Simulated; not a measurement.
# Cu (P6_3/mmc): scan of one input key

Aim: a scan of one input key, for Cu (P6_3/mmc), run from a script.

This is Cu in the hcp structure; at room conditions it is fcc.

Computed with the Python package of the program. Level of theory: DFT r2SCAN, plane waves, PAW.

## Step 1: Starting point

It takes space group P6_3/mmc (No. 194, hexagonal). The conventional cell has a = 2.534 Å, b = 2.534 Å, c = 4.113 Å, α = 90.00°, β = 90.00°, γ = 120.00°. Cu (site symmetry -6m2) is surrounded by 12 Cu at 2.52 to 2.53 Å.

The script holds or builds the structure itself.

## Step 2: The code

cu_edit.py reads:

```python
"""Keys set on an Input object, for Cu."""

import dft as az

crystal = (
    az.Lattice.of((2.5341, 0.0, 0.0), (-1.26705, 2.19459, 0.0), (0.0, 0.0, 4.11257))
    .atom("Cu", (1 / 3, 2 / 3, 0.25))
    .atom("Cu", (2 / 3, 1 / 3, 0.75))
)

setup = (
    crystal.calculation()
    .functional(az.Functional.R2SCAN)
    .basis(39 * az.Ry)
    .kpoints(mesh=(10, 10, 6))
    .occupations("Fermi-Dirac")
    .band_table()
)
typed = setup.input()
rows = []
for value in [0.0001, 1e-06, 1e-08]:
    edited = typed.set(az.key.scf.convergence.dr2_threshold, value)
    summary = az.Session.from_dict(edited).plan().execute().report
    rows.append((value, summary["free_energy_ev"], summary["n_iterations"], len(summary["eigenvalues_ev"][0]) if "eigenvalues_ev" in summary else 0))
lines = [",".join(["threshold eV", "F eV", "iterations", "bands listed"])] + [",".join(f"{v:.4f}" if isinstance(v, float) else str(v) for v in row) for row in rows]
print("\n".join(lines))
with open("edit.csv", "w") as handle:
    handle.write("\n".join(lines) + "\n")
```

## Step 3: The input behind the calls

The package turns the script's settings into the engine's input (first run):

```yaml
crystal:
  lattice:
    - [2.5341, 0.0, 0.0]
    - [-1.26705, 2.19459, 0.0]
    - [0.0, 0.0, 4.11257]
  atoms:
    - { symbol: Cu, position: [0.3333333333333333, 0.6666666666666666, 0.25] }
    - { symbol: Cu, position: [0.6666666666666666, 0.3333333333333333, 0.75] }
basis:
  ecutwfc: 530.622031796766
kpoints:
  mp_grid:
    grid: [10, 10, 6]
hamiltonian:
  xc: r2scan
scf:
  occupations:
    method: fermi_dirac
  convergence:
    dr2_threshold: 0.0001
output:
  eigenvalues: true
```

## Step 4: Launch

Command:

```bash
python cu_edit.py
```

Output:

```text
threshold eV,F eV,iterations,bands listed
0.0001,-13262.4525,6,23
0.0000,-13262.4525,6,23
0.0000,-13262.4525,7,23
```

Run time: 7 s. Hardware: 1 thread of Intel Xeon Platinum 8488C (Sapphire Rapids), shared host; peak memory 0.43 GiB.

## Step 5: What changed from run to run

The engine's inputs for the other runs:

Run 2, against run 1:

```diff
@@ -20 +20 @@
-    dr2_threshold: 0.0001
+    dr2_threshold: 1.0e-06
```

Run 3, against run 1:

```diff
@@ -20 +20 @@
-    dr2_threshold: 0.0001
+    dr2_threshold: 1.0e-08
```

## Step 6: What each run gave

From the records of these 3 runs:

```csv
run,scf.convergence.dr2_threshold,energy from run 3 (meV/atom),SCF cycles,CPU time (s)
1,0.0001,0.00,6,2.3
2,1e-06,0.00,6,1.9
3,1e-08,0.00,7,1.9
```

Energies are free energies F = E - TS of the smeared occupations. 

## Step 7: What came out

| quantity | value |
| --- | --- |
| runs compared | 3 |
| last run but one, from the last | +0.00 meV/atom |
| within 5 meV/atom of the last run from | 0.0001 |

From scf.convergence.dr2_threshold 0.0001 on, the energy stays within 1 meV/atom of the last run. Reading the output:
- A total without «per atom» is that of the cell as typed.
- For a metal this k-point mesh is coarse: on a finer one energies can move by several to tens of meV an atom and pressures by half a GPa or more, differences at one mesh by less.
- This isn't the structure that Cu takes at ambient conditions.
